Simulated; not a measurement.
# ZrPbO3: one atom moved over a plane

This session takes ZrPbO3 and sets out to map the energy of atom 3 (O) over a plane.

Program: an electronic-structure code. Level of theory: DFT r2SCAN, scalar-relativistic, plane waves, PAW. These are calculated values, not measurements.

## 1. The starting structure

The structure is cubic, space group Pm-3m (No. 221). Conventional cell: a = 4.209 Å, b = 4.209 Å, c = 4.209 Å, α = 90.00°, β = 90.00°, γ = 90.00°. Around Zr (site symmetry m-3m) lie 6 O at 2.10 Å. Around Pb (site symmetry m-3m) lie 12 O at 2.98 Å. Around O (site symmetry 4/mmm) lie 2 Zr at 2.10 Å and 4 Pb at 2.98 Å.

Coordinates:

```
Zr Pb O
1.0
     4.20893    0.00000    0.00000
     0.00000    4.20893    0.00000
     0.00000    0.00000    4.20893
Zr Pb O
1 1 3
Direct
  0.00000 0.00000 0.00000
  0.50000 0.50000 0.50000
  0.50000 0.00000 0.00000
  0.00000 0.00000 0.50000
  0.00000 0.50000 0.00000
```

The structure comes from the Materials Project (structure only).

## 2. Quick check of gap, pressure and forces

Contents of input.yaml:

```yaml
crystal:
  lattice:
    - [4.208933, 0.0, 0.0]
    - [0.0, 4.208933, 0.0]
    - [0.0, 0.0, 4.208933]
  atoms:
    - { symbol: Zr, position: [0.0, 0.0, 0.0] }
    - { symbol: Pb, position: [0.5, 0.5, 0.5] }
    - { symbol: O, position: [0.5, 0.0, 0.0] }
    - { symbol: O, position: [0.0, 0.0, 0.5] }
    - { symbol: O, position: [0.0, 0.5, 0.0] }
basis:
  ecutwfc: 500
kpoints:
  mp_grid: { grid: [4, 4, 4] }
hamiltonian:
  xc: r2scan
scf:
  occupations: { method: gaussian, width: 0.1 }
output:
  forces: true
  stress: true
  eigenvalues: true
```

On the command line:

```sh
$ dft run input.yaml --threads 1 --pin off --max-ram 2560MiB --backend cpu --events-out ev --progress --plain --runs-dir out
```

What it wrote (excerpt; [...] marks lines left out):

```text
[...]
SCF converged after 7 iterations
Free energy (F): -17827.045574 eV
[...]
E sigma→0 (E₀):  -17827.045574 eV
Fermi energy:    10.176502 eV
[...]
--- Forces (eV/Å), atoms counted from 1 ---
  atom   1  Zr    -0.00000000     0.00000000    -0.00000000
  atom   2  Pb     0.00000000     0.00000000    -0.00000000
  atom   3  O      0.00000000    -0.00000000    -0.00000000
  atom   4  O      0.00000000    -0.00000000     0.00000000
  atom   5  O      0.00000000     0.00000000    -0.00000000
[...]
--- Stress (GPa, compression-positive) ---
       -5.554310       0.000000       0.000000
        0.000000      -5.554310       0.000000
        0.000000       0.000000      -5.554310
  P = ⅓ Tr σ = -5.5543 GPa (-55.543 kbar)
--- Band table (eV; the first three rows and the last of 10) ---
  k-point 0: bands = ["-39.8619", "-17.2686", "-17.2686", "-17.2686", "-8.8160", "-8.4279", "-8.4279", "-7.6221", "-7.6221", "-7.6221", "-7.5238", "-7.5238", "2.4958", "6.3530", "6.3530", "6.3530", "7.8342", "7.8342", "7.8342", "8.3114", "8.3114", "8.3114", "12.9292", "12.9292", [...]
[...]
```

It took 4.6 s on 1 thread of Arm Neoverse V2, shared host; peak memory 0.46 GiB.

No relaxation comes first: the listed cell is the starting point.

## 3. The undisturbed cell

input.yaml, as its differences from that of step 2:

```diff
@@ -14,3 +14,3 @@
 kpoints:
-  mp_grid: { grid: [4, 4, 4] }
+  mp_grid: { grid: [6, 6, 6] }
 hamiltonian:
@@ -18,3 +18,3 @@
 scf:
-  occupations: { method: gaussian, width: 0.1 }
+  occupations: { method: gaussian, width: 0.05 }
 output:
```

On the command line:

```sh
$ dft run input.yaml --threads 1 --pin off --max-ram 2560MiB --backend cpu --events-out ev --progress --plain --runs-dir out
```

What it wrote (excerpt; [...] marks lines left out):

```text
Warning: RAYON_NUM_THREADS=1 ignored (pool sized by the plan → 1); use --threads N
[...]
Pseudopotentials: kind: paw
Pseudopotential: Zr, paw, valence charge 12, recommended cutoff 500 eV (meta_gga), Zr.paw
Pseudopotential: Pb, paw, valence charge 14, recommended cutoff 500 eV (meta_gga), Pb.paw
Pseudopotential: O, paw, valence charge 6, recommended cutoff 500 eV (meta_gga), O.paw
Functional definition: r2SCAN
[...]
Crystal: 5 atoms, lattice volume = 74.562 Å³
Basis set: ecut = 500 eV, 1863 PW (Γ), exchange–correlation on 128×128×128 points (64 copies of the dense FFT grid, shifted against one another)
Bands: 27, of which v1, the nominal top of the filled ones, is band 22 counted from 1 (21 counted from 0)
Symmetry: 48 space group operations
Space group: Pm-3m (ITA 221), of the structure as read, at distance tolerance 4.2e-5 Å
k-points: 20 of 216
[...]
SCF iter   1: F=—  HF=-17827.015888 eV  |F-HF|=—  |Δ(HF+E_count)|=         —  Δρ=1.21e-2  dr2=1.32e-1  dr2_τ=2.07e-1  ethr=1.77e-3  ⟨swp⟩=6.2  Hψ=2362  notcnv=0
[...]
SCF iter   7: F=-17827.056460 eV  HF=-17827.056460 eV  |F-HF|=2.89e-8  |Δ(HF+E_count)|=   1.68e-8  Δρ=8.07e-6  dr2=5.12e-8  dr2_τ=1.96e-9  ethr=2.27e-10  ⟨swp⟩=6.2  Hψ=2121  notcnv=0
[...]
SCF converged after 7 iterations
Free energy (F): -17827.056460 eV
[...]
E sigma→0 (E₀):  -17827.056460 eV
Fermi energy:    10.173738 eV
[...]
--- Forces (eV/Å), atoms counted from 1 ---
  atom   1  Zr    -0.00000000     0.00000000     0.00000000
  atom   2  Pb     0.00000000     0.00000000    -0.00000000
  atom   3  O      0.00000000    -0.00000000    -0.00000000
  atom   4  O      0.00000000     0.00000000     0.00000000
  atom   5  O      0.00000000     0.00000000    -0.00000000
[...]
--- Stress (GPa, compression-positive) ---
       -5.588534       0.000000       0.000000
       -0.000000      -5.588534       0.000000
        0.000000       0.000000      -5.588534
  P = ⅓ Tr σ = -5.5885 GPa (-55.885 kbar)
--- Band table (eV; the first three rows and the last of 20) ---
[... band rows left out ...]
[...]
```

Run time: 6.3 s. Hardware: 1 thread of Arm Neoverse V2, shared host; peak memory 0.51 GiB.

The reference gives a free energy of -17827.0565 eV, pressure -5.59 GPa, largest force 0.000 eV/Å and gap on the mesh 2.73 eV.

## 4. Next: one atom moved over a plane

Atom 3 (O) is moved by p along (0.000, 1.000, 0.000) and q along (0.000, 0.000, 1.000) (Å), all else fixed; its images in the other cells move with it. Points alike by symmetry are run once.

## 5. p = -0.300, q = -0.300

input.yaml, as its differences from that of step 3:

```diff
@@ -8,3 +8,3 @@
     - { symbol: Pb, position: [0.5, 0.5, 0.5] }
-    - { symbol: O, position: [0.5, 0.0, 0.0] }
+    - { symbol: O, position: [0.5, -0.0712769721, -0.0712769721] }
     - { symbol: O, position: [0.0, 0.0, 0.5] }
```

On the command line:

```sh
$ dft run input.yaml --threads 1 --pin off --max-ram 2560MiB --backend cpu --events-out ev --progress --plain --runs-dir out
```

What it wrote (excerpt; [...] marks lines left out):

```text
Warning: RAYON_NUM_THREADS=1 ignored (pool sized by the plan → 1); use --threads N
[...]
[... 5 set-up lines as earlier in the session ...]
[...]
Crystal: 5 atoms, lattice volume = 74.562 Å³
Basis set: ecut = 500 eV, 1863 PW (Γ), exchange–correlation on 128×128×128 points (64 copies of the dense FFT grid, shifted against one another)
Bands: 27, of which v1, the nominal top of the filled ones, is band 22 counted from 1 (21 counted from 0)
Symmetry: 4 space group operations
Space group: Amm2 (ITA 38), of the structure as read, at distance tolerance 4.2e-5 Å
k-points: 52 of 216 (time reversal used)
[...]
SCF iter   1: F=—  HF=-17826.868822 eV  |F-HF|=—  |Δ(HF+E_count)|=         —  Δρ=1.20e-2  dr2=1.32e-1  dr2_τ=2.01e-1  ethr=1.77e-3  ⟨swp⟩=6.3  Hψ=6187  notcnv=0
[...]
SCF iter   8: F=-17826.913227 eV  HF=-17826.913227 eV  |F-HF|=6.06e-9  |Δ(HF+E_count)|=   2.55e-8  Δρ=4.95e-6  dr2=1.79e-8  dr2_τ=6.09e-10  ethr=2.27e-10  ⟨swp⟩=5.0  Hψ=5016  notcnv=0
[...]
SCF converged after 8 iterations
Free energy (F): -17826.913227 eV
[...]
E sigma→0 (E₀):  -17826.913227 eV
Fermi energy:    10.267973 eV
[...]
--- Forces (eV/Å), atoms counted from 1 ---
  atom   1  Zr     0.00000000    -0.23751687    -0.23751687
  atom   2  Pb     0.00000000     0.53449897     0.53449897
  atom   3  O      0.00000000     0.59386500     0.59386500
  atom   4  O     -0.00000000     0.06740057    -0.95823728
  atom   5  O     -0.00000000    -0.95823728     0.06740057
[...]
--- Stress (GPa, compression-positive) ---
       -7.545658      -0.000000      -0.000000
       -0.000000      -5.956016      -1.403345
        0.000000      -1.403345      -5.956016
  P = ⅓ Tr σ = -6.4859 GPa (-64.859 kbar)
--- Band table (eV; the first three rows and the last of 52) ---
[... band rows left out ...]
[...]
```

Run time: 22 s. Hardware: 1 thread of Arm Neoverse V2, shared host; peak memory 0.5 GiB.

## 6. Point p = -0.300, q = 0.000

input.yaml, as its differences from that of step 5:

```diff
@@ -8,3 +8,3 @@
     - { symbol: Pb, position: [0.5, 0.5, 0.5] }
-    - { symbol: O, position: [0.5, -0.0712769721, -0.0712769721] }
+    - { symbol: O, position: [0.5, -0.0712769721, 0.0] }
     - { symbol: O, position: [0.0, 0.0, 0.5] }
```

On the command line:

```sh
$ dft run input.yaml --threads 1 --pin off --max-ram 2560MiB --backend cpu --events-out ev --progress --plain --runs-dir out
```

What it wrote (excerpt; [...] marks lines left out):

```text
Warning: RAYON_NUM_THREADS=1 ignored (pool sized by the plan → 1); use --threads N
[...]
[... 5 set-up lines as earlier in the session ...]
[...]
Crystal: 5 atoms, lattice volume = 74.562 Å³
Basis set: ecut = 500 eV, 1863 PW (Γ), exchange–correlation on 128×128×128 points (64 copies of the dense FFT grid, shifted against one another)
Bands: 27, of which v1, the nominal top of the filled ones, is band 22 counted from 1 (21 counted from 0)
[... 1 set-up line as earlier in the session ...]
Space group: Pmm2 (ITA 25), of the structure as read, at distance tolerance 4.2e-5 Å
k-points: 64 of 216 (time reversal used)
[...]
SCF iter   1: F=—  HF=-17826.947604 eV  |F-HF|=—  |Δ(HF+E_count)|=         —  Δρ=1.21e-2  dr2=1.33e-1  dr2_τ=2.04e-1  ethr=1.77e-3  ⟨swp⟩=6.3  Hψ=7503  notcnv=0
[...]
SCF iter   8: F=-17826.989863 eV  HF=-17826.989863 eV  |F-HF|=5.89e-9  |Δ(HF+E_count)|=   3.69e-8  Δρ=5.00e-6  dr2=1.81e-8  dr2_τ=6.90e-10  ethr=2.27e-10  ⟨swp⟩=5.0  Hψ=6196  notcnv=0
[...]
SCF converged after 8 iterations
Free energy (F): -17826.989863 eV
[...]
E sigma→0 (E₀):  -17826.989863 eV
Fermi energy:    10.189413 eV
[...]
--- Forces (eV/Å), atoms counted from 1 ---
  atom   1  Zr     0.00000000    -0.16436605     0.00000000
  atom   2  Pb     0.00000000     0.58036578     0.00000000
  atom   3  O      0.00000000     0.52871633     0.00000000
  atom   4  O      0.00000000     0.06557313     0.00000000
  atom   5  O      0.00000000    -1.01027390     0.00000000
[...]
--- Stress (GPa, compression-positive) ---
       -6.812707       0.000000       0.000000
        0.000000      -5.289725       0.000000
        0.000000       0.000000      -6.376776
  P = ⅓ Tr σ = -6.1597 GPa (-61.597 kbar)
--- Band table (eV; the first three rows and the last of 64) ---
[... band rows left out ...]
[...]
```

Run time: 27 s. Hardware: 1 thread of Arm Neoverse V2, shared host; peak memory 0.51 GiB.

## 7. Point p = -0.300, q = -0.150

input.yaml, as its differences from that of step 6:

```diff
@@ -8,3 +8,3 @@
     - { symbol: Pb, position: [0.5, 0.5, 0.5] }
-    - { symbol: O, position: [0.5, -0.0712769721, 0.0] }
+    - { symbol: O, position: [0.5, -0.0712769721, -0.035638486] }
     - { symbol: O, position: [0.0, 0.0, 0.5] }
```

On the command line:

```sh
$ dft run input.yaml --threads 1 --pin off --max-ram 2560MiB --backend cpu --events-out ev --progress --plain --runs-dir out
```

What it wrote (excerpt; [...] marks lines left out):

```text
[...]
SCF converged after 8 iterations
Free energy (F): -17826.973211 eV
[...]
E sigma→0 (E₀):  -17826.973211 eV
Fermi energy:    10.203949 eV
[...]
--- Forces (eV/Å), atoms counted from 1 ---
  atom   1  Zr     0.00000000    -0.18525825    -0.09289937
  atom   2  Pb     0.00000000     0.57080902     0.29944696
  atom   3  O      0.00000000     0.54477879     0.23403950
  atom   4  O      0.00000000     0.06608124    -0.48319195
  atom   5  O      0.00000000    -0.99639465     0.04261092
[...]
--- Stress (GPa, compression-positive) ---
       -7.054740       0.000000       0.000000
        0.000000      -5.480418      -0.733956
        0.000000      -0.733956      -6.250614
  P = ⅓ Tr σ = -6.2619 GPa (-62.619 kbar)
--- Band table (eV; the first three rows and the last of 80) ---
  k-point 0: bands = ["-39.9541", "-17.3534", "-17.3454", "-17.3424", "-8.8538", "-8.4385", "-8.3557", "-7.5345", "-7.5260", "-7.5125", "-7.4304", "-7.3990", "2.5720", "6.2149", "6.2328", "6.3932", "7.7519", "7.8136", "7.8372", "8.0328", "8.2652", "8.3459", "12.8789", "12.9086", [...]
[...]
```

It took 34 s on 1 thread of Arm Neoverse V2, shared host; peak memory 0.53 GiB.

(Continued in part 2 of 2.)
